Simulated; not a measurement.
# ZnC4: from a guess to a relaxed structure, part 3 of 3

Where does this trial cell of ZnC4 go when cell and atoms are let free?

DFT PBE, scalar-relativistic, plane waves, PAW. Earlier steps stand in the parts before.

### Step 5. Spin check on a coarse mesh

The input, input.yaml:

```yaml
crystal:
  lattice:
    - [-2.7358197626, 2.7358197626, 2.2278738108]
    - [2.7358197626, -2.7358197626, 2.2278738108]
    - [2.7358197626, 2.7358197626, -2.2278738108]
  atoms:
    - { symbol: Zn, position: [0.0, 0.0, 0.0] }
    - { symbol: C, position: [0.0, 0.3822182086, 0.3822182086], spin: 1.0 }
    - { symbol: C, position: [0.0, 0.6177817914, 0.6177817914], spin: 1.0 }
    - { symbol: C, position: [0.3822182086, 0.0, 0.3822182086], spin: 1.0 }
    - { symbol: C, position: [0.6177817914, 0.0, 0.6177817914], spin: 1.0 }
basis:
  ecutwfc: 420
kpoints:
  mp_grid: { grid: [6, 6, 6] }
hamiltonian:
  xc: pbe
scf:
  occupations: { method: gaussian, width: 0.1 }
  lower_state_search: "off"
output:
  forces: true
  stress: true
  eigenvalues: true
  populations: true
magnetization:
  spin_polarized: true
```

On the command line:

```console
$ dft run input.yaml --threads 1 --pin off --max-ram 2560MiB --backend cpu --events-out ev --progress --plain --runs-dir out
```

Log, cut to the lines that bear on the results:

```text
[...]
SCF converged after 15 iterations
Magnetization: 0.0000 μB (14.0000 up, 14.0000 down)
Absolute magnetization: 0.0000 μB (∫|ρ↑−ρ↓|, with the PAW one-centre terms)
Spin contamination: 0.0000 ħ² per cell (⟨S²⟩ above its minimum at these occupations)
[...]
--- Löwdin populations: 5 sites ---
  site symbol       q [e]    m [muB]
     0     Zn     10.5495    -0.0000
     1      C      4.3124     0.0000
     2      C      4.3124     0.0000
     3      C      4.3124     0.0000
     4      C      4.3124     0.0000
  spilling = 0.007172 (of n_electrons = 28.000000)
```

Wall time 13 s (1 thread of Intel Xeon at 2.70GHz, shared host); peak memory 0.39 GiB.

Per atom:

```tsv
atom	Löwdin electrons
Zn1	10.55
C2	4.31
C3	4.31
C4	4.31
C5	4.31
```

The Löwdin counts miss 0.20 of the 28 electrons, which the atomic orbitals do not span, so they are no charges.

The same cell is solved with trial moments on C. The largest site moment that stays is 0.00 μB and the cell's total 0.00 μB. The workflow keeps spin only above 0.25 μB on a site, so the next run goes without spin.

### Step 6. Final relaxation

The end of the coarse run is made exact in the group found at a tolerance of 0.06 Å and reduced to its primitive cell.

The input, input.yaml:

```yaml
crystal:
  lattice:
    - [-2.7358197626, 2.7358197626, 2.2278738108]
    - [2.7358197626, -2.7358197626, 2.2278738108]
    - [2.7358197626, 2.7358197626, -2.2278738108]
  atoms:
    - { symbol: Zn, position: [0.0, 0.0, 0.0] }
    - { symbol: C, position: [0.0, 0.3822182086, 0.3822182086] }
    - { symbol: C, position: [0.0, 0.6177817914, 0.6177817914] }
    - { symbol: C, position: [0.3822182086, 0.0, 0.3822182086] }
    - { symbol: C, position: [0.6177817914, 0.0, 0.6177817914] }
basis:
  ecutwfc: 420
kpoints:
  mp_grid: { grid: [12, 12, 12] }
hamiltonian:
  xc: pbe
scf:
  occupations: { method: gaussian, width: 0.1 }
output:
  forces: true
  stress: true
  eigenvalues: true
  write_density: true
  write_potential: true
  elf: true
  volumetric_format: npy
relax:
  adjacent_minimum: "off"
  f_tol: 0.01
  max_steps: 80
  cell: { stress_tol: 0.05 }
```

On the command line:

```console
$ dft run input.yaml --threads 1 --pin off --max-ram 2560MiB --backend cpu --events-out ev --progress --plain --runs-dir out
```

Log:

```text
Warning: RAYON_NUM_THREADS=1 ignored (pool sized by the plan → 1); use --threads N
Engine: dft, x86_64-unknown-linux-gnu
Pseudopotentials: kind: paw
Pseudopotential: Zn, paw, valence charge 12, recommended cutoff 420 eV (normal), Zn.paw
Pseudopotential: C, paw, valence charge 4, recommended cutoff 420 eV (normal), C.paw
Functional definition: PBE
  parameter kappa = 0.804
  parameter beta = 0.06672455060314922
  exchange = pbe_x(kappa = kappa, mu = beta*pi^2/3)
  correlation = pbe_c(beta = beta)
Crystal: 5 atoms, lattice volume = 66.700 Å³
Basis set: ecut = 420 eV, 1319 PW (Γ), exchange–correlation on 60×60×60 points (8 copies of the dense FFT grid, shifted against one another)
Bands: 19, of which v1, the nominal top of the filled ones, is band 14 counted from 1 (13 counted from 0)
Symmetry: 16 space group operations
Space group: I4/mmm (ITA 139), of the structure as read, at distance tolerance 4.1e-5 Å
k-points: 163 of 1728
Non-local potential: Zn, projectors of the file, l = 0: 2, l = 1: 2, l = 2: 3, l = 3: 1
Non-local potential: C, projectors of the file, l = 0: 2, l = 1: 2, l = 2: 1
PAW form: soft (Blöchl's): semilocal exchange-correlation on the pseudo side does not see the compensation charge
PAW one-centre angular grid: Zn, 590 points (default); XC on 64 Gauss nodes
PAW one-centre angular grid: C, 110 points (default); XC on 64 Gauss nodes
Initial density: superposition of atomic densities (neutral atoms: chi_scale 0, normalization atom), corrected by the library's trained network
Initial wavefunctions: pseudopotential atomic-orbital guess
Functional: x = pbe(κ = 0.804, μ = 0.2195149727645171), c = pbe(β = 0.06672455060314922)
SCF iter   1: F=—  HF=-4313.444808 eV  |F-HF|=—  |Δ(HF+E_count)|=         —  Δρ=9.87e-3  dr2=1.16e-1  ethr=1.77e-3  ⟨swp⟩=5.6  Hψ=14755  notcnv=0
preconditioner: auto → LDOS  [metal: Δε(μ)=0.006 eV  Ē_g=9.961 eV  σ=0.100 eV  W_gap=0.03  n_scr=16 (ndim 8)  ℏωp=24.1 eV  f_vac=0.085  D(μ)=1.11/eV (n_scr^D=4)  β→1.0]
SCF iter   2: F=—  HF=-4313.431002 eV  |F-HF|=—  |Δ(HF+E_count)|=   1.38e-2  Δρ=8.13e-3  dr2=3.63e-2  ethr=4.14e-4  ⟨swp⟩=2.0  Hψ=7060  notcnv=0  defer=131
preconditioner: auto → Kerker (q_TF=auto, 2.361 Å⁻¹)  [metal: Δε(μ)=0.017 eV  Ē_g=9.936 eV  σ=0.100 eV  W_gap=0.10  n_scr=16 (ndim 8)  ℏωp=24.1 eV  f_vac=0.065  D(μ)=0.95/eV (n_scr^D=0)  β→0.5]
SCF iter   3: F=—  HF=-4313.415829 eV  |F-HF|=—  |Δ(HF+E_count)|=   1.52e-2  Δρ=2.70e-3  dr2=2.44e-3  ethr=1.30e-4  ⟨swp⟩=2.0  Hψ=5611  notcnv=0  defer=131
SCF iter   4: F=—  HF=-4313.415034 eV  |F-HF|=—  |Δ(HF+E_count)|=   7.95e-4  Δρ=8.47e-4  dr2=3.36e-4  ethr=8.70e-6  ⟨swp⟩=2.0  Hψ=4687  notcnv=0  defer=131
SCF iter   5: F=—  HF=-4313.415770 eV  |F-HF|=—  |Δ(HF+E_count)|=   7.36e-4  Δρ=1.95e-4  dr2=4.68e-5  ethr=1.20e-6  ⟨swp⟩=2.0  Hψ=5311  notcnv=0  defer=131
SCF iter   6: F=—  HF=-4313.415870 eV  |F-HF|=—  |Δ(HF+E_count)|=   1.00e-4  Δρ=8.99e-5  dr2=7.38e-6  ethr=1.67e-7  ⟨swp⟩=2.0  Hψ=4887  notcnv=0  defer=131
SCF iter   7: F=—  HF=-4313.415883 eV  |F-HF|=—  |Δ(HF+E_count)|=   1.24e-5  Δρ=2.66e-5  dr2=7.02e-7  ethr=2.64e-8  ⟨swp⟩=2.1  Hψ=4948  notcnv=0  defer=131
SCF iter   8: F=-4313.415884 eV  HF=-4313.415884 eV  |F-HF|=1.80e-8  |Δ(HF+E_count)|=   9.69e-7  Δρ=7.20e-6  dr2=2.16e-8  ethr=3.57e-10  ⟨swp⟩=13.1  Hψ=24948  notcnv=0
SCF 1 converged in 8 iterations: F = -4313.415884 eV  dr2 = 2.16e-8
relax step   1: F+E_penalty+E_count = -4313.41588367 eV  Δ(F+E_penalty+E_count) = +0.000e0 eV  max|allowed force component| = 1.484e-1 eV/Å  Δτ_max = 0.0000 Å  P = -0.544 GPa  Ω = 66.700 Å³  (8 SCF iters, dr2 threshold 1.00e-7 eV, accepted)
Crystal: 5 atoms, lattice volume = 67.064 Å³
Initial density: handed on by an earlier stage of this run
Initial wavefunctions: those handed on with the density
iter 1 solved again at ethr=5.16e-6 eV; its pass at ethr=3.10e-3 eV (dr2=1.45e-3 eV) is discarded
SCF iter   1: F=—  HF=-4313.422936 eV  |F-HF|=—  |Δ(HF+E_count)|=         —  Δρ=1.65e-3  dr2=1.53e-3  ethr=5.16e-6  ⟨swp⟩=1.5  Hψ=19325  notcnv=0
preconditioner: auto → Kerker (q_TF=auto, 2.359 Å⁻¹)  [metal: Δε(μ)=0.016 eV  Ē_g=9.878 eV  σ=0.100 eV  W_gap=0.09  n_scr=16 (ndim 8)  ℏωp=24.0 eV  f_vac=0.067  D(μ)=0.98/eV (n_scr^D=0)]
SCF iter   2: F=—  HF=-4313.422716 eV  |F-HF|=—  |Δ(HF+E_count)|=   2.19e-4  Δρ=6.47e-4  dr2=2.53e-4  ethr=5.16e-6  ⟨swp⟩=2.1  Hψ=4829  notcnv=0
SCF iter   3: F=—  HF=-4313.422670 eV  |F-HF|=—  |Δ(HF+E_count)|=   4.63e-5  Δρ=4.82e-4  dr2=1.93e-4  ethr=9.05e-7  ⟨swp⟩=2.0  Hψ=4531  notcnv=0
SCF iter   4: F=—  HF=-4313.422635 eV  |F-HF|=—  |Δ(HF+E_count)|=   3.47e-5  Δρ=1.48e-4  dr2=1.29e-5  ethr=6.90e-7  ⟨swp⟩=2.1  Hψ=4752  notcnv=0
SCF iter   5: F=—  HF=-4313.422647 eV  |F-HF|=—  |Δ(HF+E_count)|=   1.19e-5  Δρ=2.89e-5  dr2=1.15e-6  ethr=4.61e-8  ⟨swp⟩=2.0  Hψ=4880  notcnv=0
SCF iter   6: F=-4313.422649 eV  HF=-4313.422649 eV  |F-HF|=4.98e-7  |Δ(HF+E_count)|=   1.96e-6  Δρ=1.68e-5  dr2=3.13e-7  ethr=1.79e-9  ⟨swp⟩=11.3  Hψ=24760  notcnv=0
SCF 2 converged in 6 iterations: F = -4313.422649 eV  dr2 = 3.13e-7
relax step   2: F+E_penalty+E_count = -4313.42264949 eV  Δ(F+E_penalty+E_count) = -6.766e-3 eV  max|allowed force component| = 4.783e-2 eV/Å  Δτ_max = 0.0002 Å  P = -0.402 GPa  Ω = 67.064 Å³  energy of the carried Pulay correction = -7.813e-4 eV  (6 SCF iters, dr2 threshold 5.00e-7 eV, accepted)
Crystal: 5 atoms, lattice volume = 66.980 Å³
iter 1 solved again at ethr=5.35e-6 eV; its pass at ethr=3.10e-3 eV (dr2=1.50e-3 eV) is discarded
SCF iter   1: F=—  HF=-4313.425344 eV  |F-HF|=—  |Δ(HF+E_count)|=         —  Δρ=1.74e-3  dr2=1.58e-3  ethr=5.35e-6  ⟨swp⟩=1.6  Hψ=19467  notcnv=0
preconditioner: auto → LDOS  [metal: Δε(μ)=0.017 eV  Ē_g=9.898 eV  σ=0.100 eV  W_gap=0.09  n_scr=16 (ndim 8)  ℏωp=24.0 eV  f_vac=0.067  D(μ)=1.11/eV (n_scr^D=4)  β→1.0]
SCF iter   2: F=—  HF=-4313.425002 eV  |F-HF|=—  |Δ(HF+E_count)|=   3.42e-4  Δρ=4.36e-4  dr2=6.71e-5  ethr=5.35e-6  ⟨swp⟩=2.0  Hψ=4860  notcnv=0
SCF iter   3: F=—  HF=-4313.425040 eV  |F-HF|=—  |Δ(HF+E_count)|=   3.84e-5  Δρ=3.27e-4  dr2=5.91e-5  ethr=2.40e-7  ⟨swp⟩=2.0  Hψ=5062  notcnv=0
SCF iter   4: F=—  HF=-4313.425025 eV  |F-HF|=—  |Δ(HF+E_count)|=   1.58e-5  Δρ=1.20e-4  dr2=4.72e-6  ethr=2.11e-7  ⟨swp⟩=2.0  Hψ=4928  notcnv=0
SCF iter   5: F=-4313.425022 eV  HF=-4313.425022 eV  |F-HF|=1.50e-7  |Δ(HF+E_count)|=   2.78e-6  Δρ=2.12e-5  dr2=1.68e-7  ethr=1.79e-9  ⟨swp⟩=8.2  Hψ=23805  notcnv=0
SCF 3 converged in 5 iterations: F = -4313.425022 eV  dr2 = 1.68e-7
relax step   3: F+E_penalty+E_count = -4313.42502160 eV  Δ(F+E_penalty+E_count) = -2.372e-3 eV  max|allowed force component| = 6.275e-3 eV/Å  Δτ_max = 0.0014 Å  P = +0.156 GPa  Ω = 66.980 Å³  energy of the carried Pulay correction = -5.999e-4 eV  (5 SCF iters, dr2 threshold 5.00e-7 eV, accepted)
Crystal: 5 atoms, lattice volume = 67.169 Å³
iter 1 solved again at ethr=2.78e-7 eV; its pass at ethr=3.10e-3 eV (dr2=7.78e-5 eV) is discarded
SCF iter   1: F=—  HF=-4313.424697 eV  |F-HF|=—  |Δ(HF+E_count)|=         —  Δρ=3.18e-4  dr2=6.78e-5  ethr=2.78e-7  ⟨swp⟩=2.0  Hψ=18219  notcnv=0
preconditioner: auto → LDOS  [metal: Δε(μ)=0.007 eV  Ē_g=9.904 eV  σ=0.100 eV  W_gap=0.04  n_scr=16 (ndim 8)  ℏωp=24.0 eV  f_vac=0.068  D(μ)=1.10/eV (n_scr^D=4)  β→1.0]
SCF iter   2: F=—  HF=-4313.424691 eV  |F-HF|=—  |Δ(HF+E_count)|=   5.78e-6  Δρ=1.65e-4  dr2=1.12e-5  ethr=2.42e-7  ⟨swp⟩=2.0  Hψ=5375  notcnv=0
SCF iter   3: F=—  HF=-4313.424689 eV  |F-HF|=—  |Δ(HF+E_count)|=   2.15e-6  Δρ=5.06e-5  dr2=9.33e-7  ethr=4.00e-8  ⟨swp⟩=2.0  Hψ=5327  notcnv=0
SCF iter   4: F=—  HF=-4313.424688 eV  |F-HF|=—  |Δ(HF+E_count)|=   6.97e-7  Δρ=1.84e-5  dr2=1.88e-7  ethr=3.33e-9  ⟨swp⟩=2.0  Hψ=4964  notcnv=0
SCF iter   5: F=-4313.424688 eV  HF=-4313.424688 eV  |F-HF|=4.84e-8  |Δ(HF+E_count)|=   2.66e-8  Δρ=1.07e-5  dr2=4.26e-8  ethr=2.30e-10  ⟨swp⟩=8.1  Hψ=18863  notcnv=0
SCF 4 converged in 5 iterations: F = -4313.424688 eV  dr2 = 4.26e-8
relax step   4: F+E_penalty+E_count = -4313.42468838 eV  Δ(F+E_penalty+E_count) = +3.332e-4 eV  max|allowed force component| = 1.599e-3 eV/Å  Δτ_max = 0.0004 Å  P = -0.043 GPa  Ω = 67.169 Å³  energy of the carried Pulay correction = -1.004e-3 eV  (5 SCF iters, dr2 threshold 6.45e-8 eV, accepted)
Initial wavefunctions: pseudopotential atomic-orbital guess (no wavefunctions were taken with the density)
iter 1 solved again at ethr=5.39e-8 eV; its pass at ethr=3.10e-3 eV (dr2=1.51e-5 eV) is discarded
SCF iter   1: F=—  HF=-4313.425075 eV  |F-HF|=—  |Δ(HF+E_count)|=         —  Δρ=1.77e-4  dr2=9.18e-7  ethr=5.39e-8  ⟨swp⟩=3.7  Hψ=24391  notcnv=0
preconditioner: auto → LDOS  [metal: Δε(μ)=0.007 eV  Ē_g=9.905 eV  σ=0.100 eV  W_gap=0.04  n_scr=16 (ndim 8)  ℏωp=24.0 eV  f_vac=0.067  D(μ)=1.10/eV (n_scr^D=4)  β→1.0]
SCF iter   2: F=—  HF=-4313.425741 eV  |F-HF|=—  |Δ(HF+E_count)|=   6.66e-4  Δρ=1.39e-5  dr2=1.94e-7  ethr=3.28e-9  ⟨swp⟩=2.0  Hψ=5379  notcnv=0
SCF iter   3: F=—  HF=-4313.425741 eV  |F-HF|=—  |Δ(HF+E_count)|=   4.68e-8  Δρ=4.44e-6  dr2=6.74e-9  ethr=6.93e-10  ⟨swp⟩=2.0  Hψ=4863  notcnv=0
SCF iter   4: F=—  HF=-4313.425741 eV  |F-HF|=—  |Δ(HF+E_count)|=   3.48e-8  Δρ=9.02e-7  dr2=6.52e-10  ethr=2.41e-11  ⟨swp⟩=2.0  Hψ=5077  notcnv=0
SCF iter   5: F=—  HF=-4313.425741 eV  |F-HF|=—  |Δ(HF+E_count)|=  4.39e-10  Δρ=1.46e-6  dr2=8.44e-10  ethr=2.33e-12  ⟨swp⟩=2.0  Hψ=5051  notcnv=0
SCF iter   6: F=—  HF=-4313.425741 eV  |F-HF|=—  |Δ(HF+E_count)|=  9.09e-11  Δρ=4.10e-7  dr2=6.67e-11  ethr=2.33e-12  ⟨swp⟩=2.1  Hψ=4777  notcnv=0
SCF iter   7: F=-4313.425741 eV  HF=-4313.425741 eV  |F-HF|=1.82e-12  |Δ(HF+E_count)|=    0.00e0  Δρ=6.21e-8  dr2=1.53e-12  ethr=1.00e-12  ⟨swp⟩=6.0  Hψ=14223  notcnv=0
SCF 5 converged in 7 iterations: F = -4313.425741 eV  dr2 = 1.53e-12
relax step   5: F+E_penalty+E_count = -4313.42574128 eV  Δ(F+E_penalty+E_count) = -1.053e-3 eV  max|allowed force component| = 2.198e-3 eV/Å  Δτ_max = 0.0000 Å  P = -0.024 GPa  Ω = 67.169 Å³  stress off target by 4.37e-2 GPa  SCF on the basis re-selected at this cell (its energy is not comparable with the rows above)  (7 SCF iters)
basis re-selected at this cell: Δ(F+E_penalty+E_count) = -1.053e-3 eV, ΔP = +0.019 GPa vs the last step (what re-selecting the basis moved, of the pressure what is left beyond the Pulay correction that the steps carried, after the strain that the cell walked since its last selection, with what the two solves' SCF thresholds leave and, on support functions, any second-order correction that the steps lacked; it is no measure of the basis error at this ecutwfc). This SCF's stress stands 4.37e-2 GPa from its target on what of the cell is left free (relax.cell.stress_tol is 5.00e-2 GPa) and its largest allowed force component is 2.20e-3 eV/Å (relax.f_tol is 1.00e-2 eV/Å): within both
SCF converged after 7 iterations
Free energy (F): -4313.425741 eV
Harris-Foulkes:  -4313.425741 eV  (|F-HF|=1.82e-12)
Internal energy: -4313.420255 eV  (E = F + TS)
E sigma→0 (E₀):  -4313.422998 eV
Entropy (-TS):   -0.005486 eV (-1.097 meV/atom)
Fermi energy:    4.098013 eV
--- Per-component energies (eV) ---
  E_band       = -56.057328
  E_kinetic    = 465.211425
  E_local      = -2537.427156  (includes V_loc(G=0)·N_el)
  E_nonlocal   = 725.824538
  E_hartree    = 993.460852
  E_xc         = -322.129178
  E_vxc        = -280.041668  (∫ρ·V_xc dr)
  E_paw        = -2220.119293  (= ΣΔE_a)
  E_vpaw       = -416.545820  (= ΣTr[D̂ρ^β])
  E_aug_tail   = -0.000282  (compensation charges beyond the density's cutoff)
  E_ewald      = -1418.241160
  E_smearing   = -0.005486  (= −TS)
  E_closure    = 0.000000  (closes the sum)
  Σ components = -4313.425741   (vs F -4313.425741, Δ=0.00e0)
--- Forces (eV/Å), atoms counted from 1 ---
  atom   1  Zn     0.00000000     0.00000000     0.00000000
  atom   2  C      0.00219840     0.00000000     0.00000000
  atom   3  C     -0.00219840     0.00000000     0.00000000
  atom   4  C      0.00000000     0.00219840     0.00000000
  atom   5  C      0.00000000    -0.00219840     0.00000000
  max |Σ_I F_I| component: 1.73e-17 eV/Å
--- Stress (GPa, compression-positive) ---
       -0.043673       0.000000       0.000000
        0.000000      -0.043673       0.000000
        0.000000      -0.000000       0.016640
  P = ⅓ Tr σ = -0.0236 GPa (-0.236 kbar)
--- Band table (eV; the first three rows and the last of 163) ---
  k-point 0: bands = ["-11.2123", "-7.9116", "-2.8783", "-2.8210", "-2.3032", "-2.3032", "-2.2410", "-1.3916", "-1.1927", "-1.1927", "-1.1649", "2.1583", "2.1583", "4.8828", "6.0194", "6.3172", "7.5875", "7.5875", "10.7826"]
  k-point 1: bands = ["-11.1962", "-7.9168", "-2.9870", "-2.8762", "-2.3252", "-2.3002", "-2.2501", "-1.6355", "-1.1526", "-1.0743", "-0.8580", "2.1347", "2.1807", "4.7854", "6.1450", "6.3041", "7.4977", "7.6625", "10.6328"]
  k-point 2: bands = ["-11.1514", "-7.9310", "-3.2793", "-3.0020", "-2.3827", "-2.2922", "-2.2722", "-1.8149", "-1.1217", "-0.7615", "-0.4366", "2.0753", "2.2307", "4.5226", "6.2611", "6.4897", "7.2968", "7.8755", "10.2208"]
  k-point 162: bands = ["-10.7925", "-8.1592", "-2.8177", "-2.7713", "-2.5304", "-2.5304", "-2.2654", "-2.2654", "-2.1562", "-1.7754", "-0.8609", "3.1292", "3.1292", "4.2118", "6.9541", "8.7215", "8.7215", "8.8122", "8.9698"]
--- Relaxed structure (4 steps of the walk, 4 accepted, 1 SCFs on fresh bases) ---
  F+E_penalty+E_count = -4313.42574128 eV   max|allowed force component| = 2.198e-3 eV/Å   (the final SCF, on the basis selected at the relaxed cell)
  cell:  # Å, volume = 67.1686 Å³
    - [-2.7190796882330948, 2.7190796882330948, 2.271236725595426]
    - [2.7190796882330948, -2.7190796882330948, 2.271236725595426]
    - [2.7190796882330948, 2.7190796882330948, -2.271236725595426]
  atoms:
    - { symbol: Zn, position: [-6.93522953444299e-21, -8.916723687140867e-21, -1.5851953221583852e-20] }
    - { symbol: C, position: [-6.935229534442998e-21, 0.38199238307580285, 0.38199238307580285] }
    - { symbol: C, position: [-6.935229534443004e-21, 0.6180076169241971, 0.6180076169241971] }
    - { symbol: C, position: [0.38199238307580285, -8.916723687141024e-21, 0.38199238307580285] }
    - { symbol: C, position: [0.6180076169241971, -8.916723687141033e-21, 0.6180076169241971] }
```

Run time: 1.7 min. Hardware: 1 thread of Intel Xeon at 2.70GHz, shared host; peak memory 0.5 GiB.

The steps of the relaxation:

| step | energy from step 1 (eV/cell) | largest force component (eV/Å) | pressure (GPa) | volume (Å³) |
| --- | --- | --- | --- | --- |
| 1 | 0.0000 | 0.1484 | -0.54 | 66.70 |
| 2 | -0.0068 | 0.0478 | -0.40 | 67.06 |
| 3 | -0.0091 | 0.0063 | 0.16 | 66.98 |
| 4 | -0.0088 | 0.0016 | -0.04 | 67.17 |
| 5 | -0.0099 | 0.0022 | -0.02 | 67.17 |

Step 1 is the start. Step 5 repeats the geometry before it on a plane-wave basis chosen anew for that cell, so its energy need not be comparable with the rows above.

Lengths and angles in the start's conventional setting:

|  | before | after | change |
| --- | --- | --- | --- |
| a (Å) | 5.472 | 5.438 | -0.6 % |
| b (Å) | 5.472 | 5.438 | -0.6 % |
| c (Å) | 4.456 | 4.542 | +1.9 % |
| volume (Å³/atom) | 13.34 | 13.43 | +0.7 % |
| shortest distance (Å) | 1.289 | 1.283 | -0.4 % |
| space group (0.01 Å) | I4/mmm | I4/mmm | same |

The run keeps the 16 symmetry operations of the start, so it could not have lowered the symmetry.

Axes a, b and c in the maps are those of this run's conventional cell (a, b, c = 5.438, 5.438, 4.542 Å).

Density in a lattice plane of the grid's cell (edges 5.44 and 5.44 Å, at 0.000 of the third edge), which holds Zn and C.

Ten even steps from '0' (0.01 e/Å³) to '9' (45.84 e/Å³):
```
420000000000000000000002
000000000000000000000000
000000000000000000000000
000000000000000000000000
000000000000000000000000
000000000000000000000000
000000000000000000000000
000000000000000000000000
000000000000000000000000
000000000000000000000000
000000000000000000000000
000000000000000000000000
000000000000000000000000
000000000000000000000000
000000000000000000000000
000000000000000000000000
000000000000000000000000
000000000000000000000000
420000000000000000000002
951000000000000000000015
```
Columns run along the first of these edges and rows up along the second, over one cell in 24 and 20 even steps from the bottom left corner. Atoms in the plane (fractional): Zn at (0.00, 0.00), C at (0.38, 0.00), C at (0.62, 0.00), C at (0.00, 0.38), C at (0.00, 0.62).

ELF in the same plane.

Values, 12 rows by 12 columns:
```
0.02 0.09 0.25 0.88 0.78 0.67 0.90 0.67 0.78 0.88 0.25 0.09
0.27 0.25 0.19 0.44 0.72 0.73 0.76 0.73 0.72 0.44 0.19 0.25
0.94 0.88 0.44 0.07 0.17 0.36 0.42 0.36 0.17 0.06 0.44 0.88
0.52 0.78 0.72 0.17 0.02 0.04 0.06 0.04 0.02 0.17 0.72 0.78
0.26 0.67 0.73 0.36 0.04 0.01 0.01 0.01 0.04 0.36 0.73 0.67
0.91 0.90 0.76 0.42 0.06 0.01 0.00 0.01 0.06 0.42 0.76 0.90
0.26 0.67 0.73 0.36 0.04 0.01 0.01 0.01 0.04 0.36 0.73 0.67
0.52 0.78 0.72 0.17 0.02 0.04 0.06 0.04 0.02 0.17 0.72 0.78
0.94 0.88 0.44 0.06 0.17 0.36 0.42 0.36 0.17 0.07 0.44 0.88
0.27 0.25 0.19 0.44 0.72 0.73 0.76 0.73 0.72 0.44 0.19 0.25
0.02 0.09 0.25 0.88 0.78 0.67 0.90 0.67 0.78 0.88 0.25 0.09
0.00 0.02 0.27 0.94 0.52 0.26 0.91 0.26 0.52 0.94 0.27 0.02
```
Columns run along the first of these edges and rows up along the second, over one cell in 12 and 12 even steps from the bottom left corner. Atoms in the plane (fractional): Zn at (0.00, 0.00), C at (0.38, 0.00), C at (0.62, 0.00), C at (0.00, 0.38), C at (0.00, 0.62).

Both are smooth fields of the valence electrons: close to the nuclei they are not physical.

The highest ELF values outside the cores: 0.94 on the C–Zn line, 0.7 Å from C; 0.91 on the C–C line, 0.7 Å from C.

### Step 7. Outcome

This closing draws on all 3 parts. Changes of volume or cell count from the first structure of part 1.

| quantity | value |
| --- | --- |
| symmetry at the end (tolerance 0.05 Å) | space group I4/mmm (No. 139) |
| conventional cell | a = 5.438 Å, b = 5.438 Å, c = 4.542 Å, α = 90.00°, β = 90.00°, γ = 90.00° |
| volume | 13.43 Å³/atom |
| energy over the elements | +1.88 eV/atom |
| gap on the mesh | none (metal) |

In words: The symmetry goes from space group I4/m (No. 87) to space group I4/mmm (No. 139), and the volume per atom grows by 13.9 % from the first guess. The formation energy is positive, so the separate elements lie lower. No finished test with a distortion of lower symmetry is shown, so the end may be a saddle point. Other magnetic orders were not searched.
